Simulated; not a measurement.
Program: an electronic-structure code.

Input:

```yaml
accuracy: low
crystal:
  lattice:
    - [12.061665, 6.030832, 6.030832]
    - [6.030832, 12.061665, 6.030832]
    - [6.030832, 6.030832, 12.061665]
  atoms:
    - { symbol: Rb, position: [0.44318086, 0.28071692, 0.35025117] }
    - { symbol: Rb, position: [0.13406197, 0.00126164, 0.2434465] }
    - { symbol: Sc, position: [0.06302956, -0.06259899, 0.04228166] }
    - { symbol: Tl, position: [0.20801842, 0.24847722, 0.31037783] }
    - { symbol: Br, position: [0.85896143, 0.338822, 0.40442717] }
    - { symbol: Br, position: [0.47218758, 0.40964777, 0.763445] }
    - { symbol: Br, position: [0.66217037, 0.09850612, 0.11658179] }
    - { symbol: Br, position: [0.46172959, 0.81282664, 0.39516479] }
    - { symbol: Br, position: [0.15879593, 0.62624137, 0.09830566] }
    - { symbol: Br, position: [0.06342364, 0.17279558, 0.66491748] }
    - { symbol: Rb, position: [1.02081929, 0.88419573, 0.79745883] }
    - { symbol: Rb, position: [0.65759005, 0.69661725, 0.53405929] }
    - { symbol: Sc, position: [0.51595753, 0.55131477, 0.47597957] }
    - { symbol: Tl, position: [0.67181191, 0.81400233, 0.7767747] }
    - { symbol: Br, position: [0.39301097, 0.86337791, 0.83154473] }
    - { symbol: Br, position: [0.9795621, 0.76764778, 0.35643834] }
    - { symbol: Br, position: [0.14440653, 0.69373611, 0.62486032] }
    - { symbol: Br, position: [0.88292235, 0.31515713, 0.90253183] }
    - { symbol: Br, position: [0.69875235, 0.1927672, 0.48242265] }
    - { symbol: Br, position: [0.6185769, 0.67658653, 0.13431992] }
basis:
  ecutwfc: 420.0
kpoints:
  mp_grid: { grid: [2, 2, 2] }
hamiltonian:
  xc: pbesol
scf:
  occupations: { method: fermi_dirac, width: 0.24 }
  lower_state_search: "off"
md:
  timestep: 2
  n_steps: 300
  ensemble: npt_langevin
  temperature: 1960.0
  initial_velocities: maxwell_boltzmann
  seed: 804489
  friction: 0.01
  pressure: 10.0
  fix_cell: [angles]
```

Command:

```bash
$ dft run input.yaml --threads 4 --pin off --max-ram 10240MiB --backend cpu --events-out ev --progress --plain --runs-dir out
```

What happens?

The program refused the input.

```
Error: invalid value for `md.fix_cell`: [angles] moves the lengths of a cell of three orthogonal vectors, or of a hexagonal pair and its axis, to one part in 10,000 — type the conventional cell (crystal.reduce_to_primitive: false), its vectors to more digits where they are rounded, or move the angles too (md.fix_cell: [])
```

Time and hardware: the PBEsol dynamics run behind this (20 atoms in its input) lasted 0.1 s of wall time on 4 threads of Intel Xeon 6975P-C (Granite Rapids), with a peak memory of 0.15 GiB. The host was shared, so the time is rough. The program was a development build.
